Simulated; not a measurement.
# BaTiO3: Cu on a Ba site

Aim: put Cu on a Ba site into a supercell of BaTiO3, relax it, and see where its spin, its levels and any extra charge sit.

Program: an electronic-structure code. Level of theory: DFT PBE, scalar-relativistic, plane waves, PAW. These are calculated values, not measurements.

### Step 1. The starting structure

The structure is cubic, space group Pm-3m (No. 221). Conventional cell: a = 4.006 Å, b = 4.006 Å, c = 4.006 Å, α = 90.00°, β = 90.00°, γ = 90.00°. Around Ba (site symmetry m-3m) lie 12 O at 2.83 Å. Around Ti (site symmetry m-3m) lie 6 O at 2.00 Å. Around O (site symmetry 4/mmm) lie 2 Ti at 2.00 Å and 4 Ba at 2.83 Å.

As a file:

```
CELL_PARAMETERS angstrom
8.01200 0.00000 0.00000
0.00000 8.01200 0.00000
0.00000 0.00000 8.01200
ATOMIC_POSITIONS crystal
Ba 0.25000 0.25000 0.25000
Ba 0.25000 0.25000 0.75000
Ba 0.25000 0.75000 0.25000
Ba 0.25000 0.75000 0.75000
Ba 0.75000 0.25000 0.25000
Ba 0.75000 0.25000 0.75000
Ba 0.75000 0.75000 0.25000
Ba 0.75000 0.75000 0.75000
Ti 0.00000 0.00000 0.00000
Ti 0.00000 0.00000 0.50000
Ti 0.00000 0.50000 0.00000
Ti 0.00000 0.50000 0.50000
Ti 0.50000 0.00000 0.00000
Ti 0.50000 0.00000 0.50000
Ti 0.50000 0.50000 0.00000
Ti 0.50000 0.50000 0.50000
O 0.25000 0.00000 0.00000
O 0.25000 0.00000 0.50000
O 0.25000 0.50000 0.00000
O 0.25000 0.50000 0.50000
O 0.75000 0.00000 0.00000
O 0.75000 0.00000 0.50000
O 0.75000 0.50000 0.00000
O 0.75000 0.50000 0.50000
O 0.00000 0.25000 0.00000
O 0.00000 0.25000 0.50000
O 0.00000 0.75000 0.00000
O 0.00000 0.75000 0.50000
O 0.50000 0.25000 0.00000
O 0.50000 0.25000 0.50000
O 0.50000 0.75000 0.00000
O 0.50000 0.75000 0.50000
O 0.00000 0.00000 0.25000
O 0.00000 0.00000 0.75000
O 0.00000 0.50000 0.25000
O 0.00000 0.50000 0.75000
O 0.50000 0.00000 0.25000
O 0.50000 0.00000 0.75000
O 0.50000 0.50000 0.25000
O 0.50000 0.50000 0.75000
```

The runs take a perfect supercell of 40 atoms; the defect goes to fractional position (0.250, 0.250, 0.250).

### Step 2. The perfect supercell

input.yaml reads:

```yaml
crystal:
  lattice:
    - [8.012, 0.0, 0.0]
    - [0.0, 8.012, 0.0]
    - [0.0, 0.0, 8.012]
  atoms:
    - { symbol: Ba, position: [0.25, 0.25, 0.25] }
    - { symbol: Ba, position: [0.25, 0.25, 0.75] }
    - { symbol: Ba, position: [0.25, 0.75, 0.25] }
    - { symbol: Ba, position: [0.25, 0.75, 0.75] }
    - { symbol: Ba, position: [0.75, 0.25, 0.25] }
    - { symbol: Ba, position: [0.75, 0.25, 0.75] }
    - { symbol: Ba, position: [0.75, 0.75, 0.25] }
    - { symbol: Ba, position: [0.75, 0.75, 0.75] }
    - { symbol: Ti, position: [0.0, 0.0, 0.0] }
    - { symbol: Ti, position: [0.0, 0.0, 0.5] }
    - { symbol: Ti, position: [0.0, 0.5, 0.0] }
    - { symbol: Ti, position: [0.0, 0.5, 0.5] }
    - { symbol: Ti, position: [0.5, 0.0, 0.0] }
    - { symbol: Ti, position: [0.5, 0.0, 0.5] }
    - { symbol: Ti, position: [0.5, 0.5, 0.0] }
    - { symbol: Ti, position: [0.5, 0.5, 0.5] }
    - { symbol: O, position: [0.25, 0.0, 0.0] }
    - { symbol: O, position: [0.25, 0.0, 0.5] }
    - { symbol: O, position: [0.25, 0.5, 0.0] }
    - { symbol: O, position: [0.25, 0.5, 0.5] }
    - { symbol: O, position: [0.75, 0.0, 0.0] }
    - { symbol: O, position: [0.75, 0.0, 0.5] }
    - { symbol: O, position: [0.75, 0.5, 0.0] }
    - { symbol: O, position: [0.75, 0.5, 0.5] }
    - { symbol: O, position: [0.0, 0.25, 0.0] }
    - { symbol: O, position: [0.0, 0.25, 0.5] }
    - { symbol: O, position: [0.0, 0.75, 0.0] }
    - { symbol: O, position: [0.0, 0.75, 0.5] }
    - { symbol: O, position: [0.5, 0.25, 0.0] }
    - { symbol: O, position: [0.5, 0.25, 0.5] }
    - { symbol: O, position: [0.5, 0.75, 0.0] }
    - { symbol: O, position: [0.5, 0.75, 0.5] }
    - { symbol: O, position: [0.0, 0.0, 0.25] }
    - { symbol: O, position: [0.0, 0.0, 0.75] }
    - { symbol: O, position: [0.0, 0.5, 0.25] }
    - { symbol: O, position: [0.0, 0.5, 0.75] }
    - { symbol: O, position: [0.5, 0.0, 0.25] }
    - { symbol: O, position: [0.5, 0.0, 0.75] }
    - { symbol: O, position: [0.5, 0.5, 0.25] }
    - { symbol: O, position: [0.5, 0.5, 0.75] }
basis:
  ecutwfc: 420
  fft_grid_basis: typed
kpoints:
  mp_grid: { grid: [2, 2, 2] }
hamiltonian:
  xc: pbe
  pseudopotentials: { kind: paw }
scf:
  occupations: { method: gaussian, width: 0.05 }
output:
  forces: true
  stress: false
  eigenvalues: true
  bader: false
  write_density: true
  volumetric_format: npy
```

The run is started by

```sh
$ dft run input.yaml --threads 4 --pin off --max-ram 10240MiB --backend cpu --events-out ev --progress --plain --runs-dir out
```

Log, shortened:

```text
Warning: RAYON_NUM_THREADS=4 ignored (pool sized by the plan → 4); use --threads N
[...]
Pseudopotentials: kind: paw
Pseudopotential: Ba, paw, valence charge 10, recommended cutoff 420 eV (normal), Ba.paw
Pseudopotential: Ti, paw, valence charge 12, recommended cutoff 420 eV (normal), Ti.paw
Pseudopotential: O, paw, valence charge 6, recommended cutoff 420 eV (normal), O.paw
Functional definition: PBE
[...]
Crystal: 40 atoms, lattice volume = 514.307 Å³
Basis set: ecut = 420 eV, 10059 PW (Γ), exchange–correlation on 108×108×108 points (8 copies of the dense FFT grid, shifted against one another)
Bands: 200, of which v1, the nominal top of the filled ones, is band 160 counted from 1 (159 counted from 0)
[...]
SCF iter   6: F=-81276.372169 eV  HF=-81276.372169 eV  |F-HF|=2.04e-8  |Δ(HF+E_count)|=   2.76e-7  Δρ=5.45e-6  dr2=5.07e-8  ethr=3.13e-11  ⟨swp⟩=9.0  Hψ=3181  notcnv=0
[...]
SCF converged after 6 iterations
Free energy (F): -81276.372169 eV
[...]
E sigma→0 (E₀):  -81276.372169 eV
Fermi energy:    11.164126 eV
[...]
--- Forces (eV/Å), atoms counted from 1 ---
  atom   1  Ba     0.00000000     0.00000000     0.00000000
  atom   2  Ba     0.00000000     0.00000000     0.00000000
  atom   3  Ba     0.00000000     0.00000000     0.00000000
  atom   4  Ba     0.00000000     0.00000000     0.00000000
  atom   5  Ba     0.00000000     0.00000000     0.00000000
  atom   6  Ba     0.00000000    -0.00000000     0.00000000
  atom   7  Ba     0.00000000     0.00000000     0.00000000
  atom   8  Ba     0.00000000     0.00000000     0.00000000
[...]
--- Band table (eV) ---
[...]
```

Run time: 12 s. Hardware: 4 threads of Arm Neoverse N1, shared host; peak memory 2.1 GiB.

### Step 3. Relaxing the defect cell

Atoms within 3.2 Å of the site are nudged at random by about 0.03 Å and given small starting moments, so that symmetry and spin can break.

input.yaml reads:

```yaml
crystal:
  lattice:
    - [8.012, 0.0, 0.0]
    - [0.0, 8.012, 0.0]
    - [0.0, 0.0, 8.012]
  atoms:
    - { symbol: Cu, position: [0.2483606891, 0.2442912505, 0.2530702805], spin: 0.5 }
    - { symbol: Ba, position: [0.25, 0.25, 0.75] }
    - { symbol: Ba, position: [0.25, 0.75, 0.25] }
    - { symbol: Ba, position: [0.25, 0.75, 0.75] }
    - { symbol: Ba, position: [0.75, 0.25, 0.25] }
    - { symbol: Ba, position: [0.75, 0.25, 0.75] }
    - { symbol: Ba, position: [0.75, 0.75, 0.25] }
    - { symbol: Ba, position: [0.75, 0.75, 0.75] }
    - { symbol: Ti, position: [0.0, 0.0, 0.0] }
    - { symbol: Ti, position: [0.0, 0.0, 0.5] }
    - { symbol: Ti, position: [0.0, 0.5, 0.0] }
    - { symbol: Ti, position: [0.0, 0.5, 0.5] }
    - { symbol: Ti, position: [0.5, 0.0, 0.0] }
    - { symbol: Ti, position: [0.5, 0.0, 0.5] }
    - { symbol: Ti, position: [0.5, 0.5, 0.0] }
    - { symbol: Ti, position: [0.5, 0.5, 0.5] }
    - { symbol: O, position: [0.2557823433, 0.0046349218, 0.0063643612], spin: 0.5 }
    - { symbol: O, position: [0.2470579485, -0.0017721667, 0.4998400397], spin: 0.5 }
    - { symbol: O, position: [0.2434586762, 0.5043393867, 0.0051474277], spin: 0.5 }
    - { symbol: O, position: [0.257277153, 0.5036862394, 0.5021652786], spin: 0.5 }
    - { symbol: O, position: [0.75, 0.0, 0.0] }
    - { symbol: O, position: [0.75, 0.0, 0.5] }
    - { symbol: O, position: [0.75, 0.5, 0.0] }
    - { symbol: O, position: [0.75, 0.5, 0.5] }
    - { symbol: O, position: [-0.0031192895, 0.2438517315, 0.0038703794], spin: 0.5 }
    - { symbol: O, position: [0.0018732094, 0.2520102025, 0.5035670205], spin: 0.5 }
    - { symbol: O, position: [0.0, 0.75, 0.0] }
    - { symbol: O, position: [0.0, 0.75, 0.5] }
    - { symbol: O, position: [0.5010488393, 0.2516790547, 0.0026563862], spin: 0.5 }
    - { symbol: O, position: [0.4944261529, 0.2474048395, 0.4994049177], spin: 0.5 }
    - { symbol: O, position: [0.5, 0.75, 0.0] }
    - { symbol: O, position: [0.5, 0.75, 0.5] }
    - { symbol: O, position: [0.0003401314, -0.0029943023, 0.2474056339], spin: 0.5 }
    - { symbol: O, position: [0.0, 0.0, 0.75] }
    - { symbol: O, position: [-0.0012579977, 0.4986050281, 0.2499448476], spin: 0.5 }
    - { symbol: O, position: [0.0, 0.5, 0.75] }
    - { symbol: O, position: [0.4994232734, -0.0016232837, 0.2518066755], spin: 0.5 }
    - { symbol: O, position: [0.5, 0.0, 0.75] }
    - { symbol: O, position: [0.503821829, 0.5011953766, 0.2509437243], spin: 0.5 }
    - { symbol: O, position: [0.5, 0.5, 0.75] }
magnetization:
  spin_polarized: true
basis:
  ecutwfc: 420
  fft_grid_basis: typed
kpoints:
  mp_grid: { grid: [2, 2, 2] }
hamiltonian:
  xc: pbe
  pseudopotentials: { kind: paw }
scf:
  occupations: { method: gaussian, width: 0.05 }
output:
  forces: true
  stress: false
  eigenvalues: false
  bader: false
  write_density: false
  volumetric_format: npy
  populations: true
relax:
  adjacent_minimum: "off"
  max_steps: 30
  f_tol: 0.05
```

The run is started by

```sh
$ dft run input.yaml --threads 4 --pin off --max-ram 10240MiB --backend cpu --events-out ev --progress --plain --runs-dir out
```

Log:

```text
settings of this run that can trade accuracy for cost: output.eigenvalues: false. Do not mix this run's numbers with those of runs without the same settings; the input reference describes each key
Warning: RAYON_NUM_THREADS=4 ignored (pool sized by the plan → 4); use --threads N
Engine: dft, aarch64-unknown-linux-gnu
[... 1 set-up line as earlier in the session ...]
Pseudopotential: Cu, paw, valence charge 19, recommended cutoff 420 eV (normal), Cu.paw
[... 4 set-up lines as earlier in the session ...]
  parameter kappa = 0.804
  parameter beta = 0.06672455060314922
  exchange = pbe_x(kappa = kappa, mu = beta*pi^2/3)
  correlation = pbe_c(beta = beta)
Crystal: 40 atoms, lattice volume = 514.307 Å³
Basis set: ecut = 420 eV, 10059 PW (Γ), exchange–correlation on 108×108×108 points (8 copies of the dense FFT grid, shifted against one another)
Bands: 208, of which v1, the nominal top of the filled ones, is band 165 counted from 1 (164 counted from 0)
Symmetry: 1 space group operations
Space group: P1 (ITA 1), of the structure as read, at distance tolerance 8.0e-5 Å
Magnetic group: BNS 1.1 (UNI 1), of the structure as read, at distance tolerance 8.0e-5 Å
k-points: 8
Non-local potential: Cu, projectors of the file, l = 0: 3, l = 1: 2, l = 2: 3, l = 3: 1
Non-local potential: Ba, projectors of the file, l = 0: 3, l = 1: 2, l = 2: 2, l = 3: 2
Non-local potential: Ti, projectors of the file, l = 0: 3, l = 1: 2, l = 2: 3, l = 3: 1
Non-local potential: O, projectors of the file, l = 0: 2, l = 1: 2, l = 2: 1
PAW form: soft (Blöchl's): semilocal exchange-correlation on the pseudo side does not see the compensation charge
PAW one-centre angular grid: Cu, 590 points (default); XC on 64 Gauss nodes
PAW one-centre angular grid: Ba, 194 points (default); XC on 64 Gauss nodes
PAW one-centre angular grid: Ti, 590 points (default); XC on 64 Gauss nodes
PAW one-centre angular grid: O, 110 points (default); XC on 64 Gauss nodes
Initial density: superposition of atomic densities (chi_scale 0.1, normalization cell, long waves kept (reshape's long-wave potential 0.11 eV rms))
Starting moments: Σ|m| = 6.5 μB on 13 of 40 sites
Initial wavefunctions: pseudopotential atomic-orbital guess
Functional: x = pbe(κ = 0.804, μ = 0.2195149727645171), c = pbe(β = 0.06672455060314922)
SCF iter   1: F=—  HF=-81938.183086 eV  |F-HF|=—  |Δ(HF+E_count)|=         —  Δρ=4.42e-2 (↑4.42e-2 ↓2.58e-2)  dr2=3.83e1  dr2_m=1.07e0  M=1.000 μB ∫|m|=3.203 μB  β_m=0.30  ethr=3.10e-3  ⟨swp⟩=5.3  Hψ=13937  notcnv=0  defer=71
Mixer restart at iter 1: flushing history
preconditioner: auto → Resta (q_TF=auto, 2.533 Å⁻¹)  ε∞=6.6  [insulator: Δε(μ)=0.163 eV  Ē_g=10.832 eV  σ=0.050 eV  W_gap=0.66  n_scr=146 (ndim 8)  ℏωp=25.5 eV  f_vac=0.000  D(μ)=4.74/eV (n_scr^D=18)  ε∞_Penn≈6.6]
spin=Collinear: Resta preconditioning applied to the charge; magnetization (m = ρ↑ − ρ↓) channel mixes plain (no charge-response kernel on spin).
SCF iter   2: F=—  HF=-81930.978780 eV  |F-HF|=—  |Δ(HF+E_count)|=    7.20e0  Δρ=3.30e-2 (↑2.35e-2 ↓3.30e-2)  dr2=2.07e1  dr2_m=1.90e0  M=1.000 μB ∫|m|=2.822 μB  β_m=0.44  ethr=3.10e-3  ⟨swp⟩=2.4  Hψ=5324  notcnv=0  defer=510
preconditioner: auto → Kerker (q_TF=auto, 2.533 Å⁻¹)  [metal: Δε(μ)=0.005 eV  Ē_g=10.826 eV  σ=0.050 eV  W_gap=0.05  n_scr=146 (ndim 8)  ℏωp=25.5 eV  f_vac=0.000  D(μ)=22.93/eV (n_scr^D=202)]
spin=Collinear: Kerker preconditioning applied to the charge; magnetization (m = ρ↑ − ρ↓) channel mixes plain (no charge-response kernel on spin).
SCF iter   3: F=—  HF=-81938.410773 eV  |F-HF|=—  |Δ(HF+E_count)|=    7.43e0  Δρ=2.88e-2 (↑1.77e-2 ↓2.88e-2)  dr2=1.01e1  dr2_m=4.36e-1  M=1.000 μB ∫|m|=2.032 μB  β_m=0.43  ethr=3.10e-3  ⟨swp⟩=2.1  Hψ=6370  notcnv=0  defer=512
[... 113 lines left out ...]
    - { symbol: Ba, position: [0.7495144484309101, 0.7411478443406008, 0.7506740933313231] }
    - { symbol: Ti, position: [-0.007375538055916873, -0.005094908018122398, 0.00041420130332357774] }
    - { symbol: Ti, position: [-0.003946776638872236, -0.004739473646767166, 0.5068951509047978] }
    - { symbol: Ti, position: [0.011280068770784982, 0.48347300109643193, 0.0118778951791345] }
    - { symbol: Ti, position: [-0.005456374216888434, 0.4853034804588436, 0.5057327671548653] }
    - { symbol: Ti, position: [0.49888815025186445, -0.00449831531411868, -0.006290106604867681] }
    - { symbol: Ti, position: [0.5026749299798697, -0.004996103582280217, 0.49992583132676827] }
    - { symbol: Ti, position: [0.5049140605734487, 0.48530961660497096, -0.004760361148012443] }
    - { symbol: Ti, position: [0.4885897518038812, 0.4836790084268906, 0.48940628042565487] }
    - { symbol: O, position: [0.252160420183839, 0.020243158487312257, 0.010746776542601172] }
    - { symbol: O, position: [0.25074667054466016, 0.01980269932593731, 0.4910714702456223] }
    - { symbol: O, position: [0.2460670986499358, 0.5078041039567068, -0.004081809018654486] }
    - { symbol: O, position: [0.2541476115677456, 0.5080131281825406, 0.5054091622894993] }
    - { symbol: O, position: [0.7520757898176492, 0.005839096204146059, 0.00472358685543012] }
    - { symbol: O, position: [0.7504055719305547, 0.0060273929839823135, 0.4969775783803133] }
    - { symbol: O, position: [0.7449086226554753, 0.509899408462453, 0.0007115825864206501] }
    - { symbol: O, position: [0.7552056418083605, 0.5096794020123538, 0.5005196078333712] }
    - { symbol: O, position: [-0.007169055220904768, 0.2592411213016739, -0.00841978329367854] }
    - { symbol: O, position: [-0.005932352630526643, 0.25908064151910337, 0.5056353135259242] }
    - { symbol: O, position: [0.0018487831637187696, 0.7672006135967832, 0.0008799639889783066] }
    - { symbol: O, position: [0.003762143882271661, 0.7674193648920921, 0.4958495220833109] }
    - { symbol: O, position: [0.5072022589110998, 0.2590347888807761, -0.004315028828383242] }
    - { symbol: O, position: [0.5080486154359035, 0.25931273071600575, 0.509883688218127] }
    - { symbol: O, position: [0.49672510529449154, 0.7675926049583723, 0.005569792196242817] }
    - { symbol: O, position: [0.4990537736581288, 0.7672482052371958, 0.5006243644695131] }
    - { symbol: O, position: [0.010547478412202254, 0.019933228433497662, 0.24829113340064307] }
    - { symbol: O, position: [0.0043997012792740065, 0.005842603181301965, 0.748415507440648] }
    - { symbol: O, position: [-0.004697233633125423, 0.5077234896487818, 0.24583526199855307] }
    - { symbol: O, position: [-7.033069353852483e-5, 0.5095173446828027, 0.7447972638191755] }
    - { symbol: O, position: [0.4913821676444606, 0.019893616387825087, 0.2536669951701894] }
    - { symbol: O, position: [0.4963271821026373, 0.005920960669245971, 0.7532479861306273] }
    - { symbol: O, position: [0.504486290135361, 0.5077241120313428, 0.25548752228360383] }
    - { symbol: O, position: [0.4997925480504895, 0.5096151125541526, 0.7566254904974635] }
--- Löwdin populations: 40 sites ---
  site symbol       q [e]    m [muB]
     0     Cu     17.9173     0.4854
     1     Ba      8.2244     0.0008
     2     Ba      8.2164    -0.0008
     3     Ba      8.2275     0.0010
     4     Ba      8.2244     0.0008
     5     Ba      8.2235    -0.0001
     6     Ba      8.2275     0.0010
     7     Ba      8.2263    -0.0001
     8     Ti     10.7867    -0.0082
     9     Ti     10.7872    -0.0079
    10     Ti     10.7981    -0.0004
    11     Ti     10.8005    -0.0004
    12     Ti     10.7870    -0.0088
    13     Ti     10.7832    -0.0110
    14     Ti     10.7998    -0.0004
    15     Ti     10.7983    -0.0004
    16      O      6.8614     0.1283
    17      O      6.8649     0.1327
    18      O      6.8572     0.0008
    19      O      6.8572     0.0007
    20      O      6.8561     0.0025
    21      O      6.8592     0.0023
    22      O      6.9133     0.0002
    23      O      6.9106     0.0002
    24      O      6.7926     0.0000
    25      O      6.7867     0.0001
    26      O      6.8417     0.0015
    27      O      6.8443     0.0014
    28      O      6.7874     0.0001
    29      O      6.7947     0.0001
    30      O      6.8441     0.0015
    31      O      6.8384     0.0017
    32      O      6.8626     0.1287
    33      O      6.8581     0.0021
    34      O      6.8553     0.0008
    35      O      6.9101     0.0002
    36      O      6.8595     0.1324
    37      O      6.8549     0.0027
    38      O      6.8556     0.0007
    39      O      6.9078     0.0002
  spilling = 0.008201 (of n_electrons = 329.000000)
settings of this run that can trade accuracy for cost: output.eigenvalues: false. Do not mix this run's numbers with those of runs without the same settings; the input reference describes each key
```

Wall time 23 min (4 threads of Arm Neoverse N1, shared host); peak memory 3.2 GiB.

```tsv
step	energy from step 1 (eV)	largest force component (eV/Å)
1	0.000	0.580
2	-0.139	0.401
3	-0.256	0.476
4	-0.436	0.735
5	-0.664	0.969
6	-0.973	1.100
7	-1.326	0.870
8	-1.598	0.356
9	-1.848	0.660
10	-1.957	0.495
11	-2.169	0.120
12	-2.169	0.120
13	-2.159	0.259
14	-2.177	0.049
```

(Continued in part 2 of 4.)
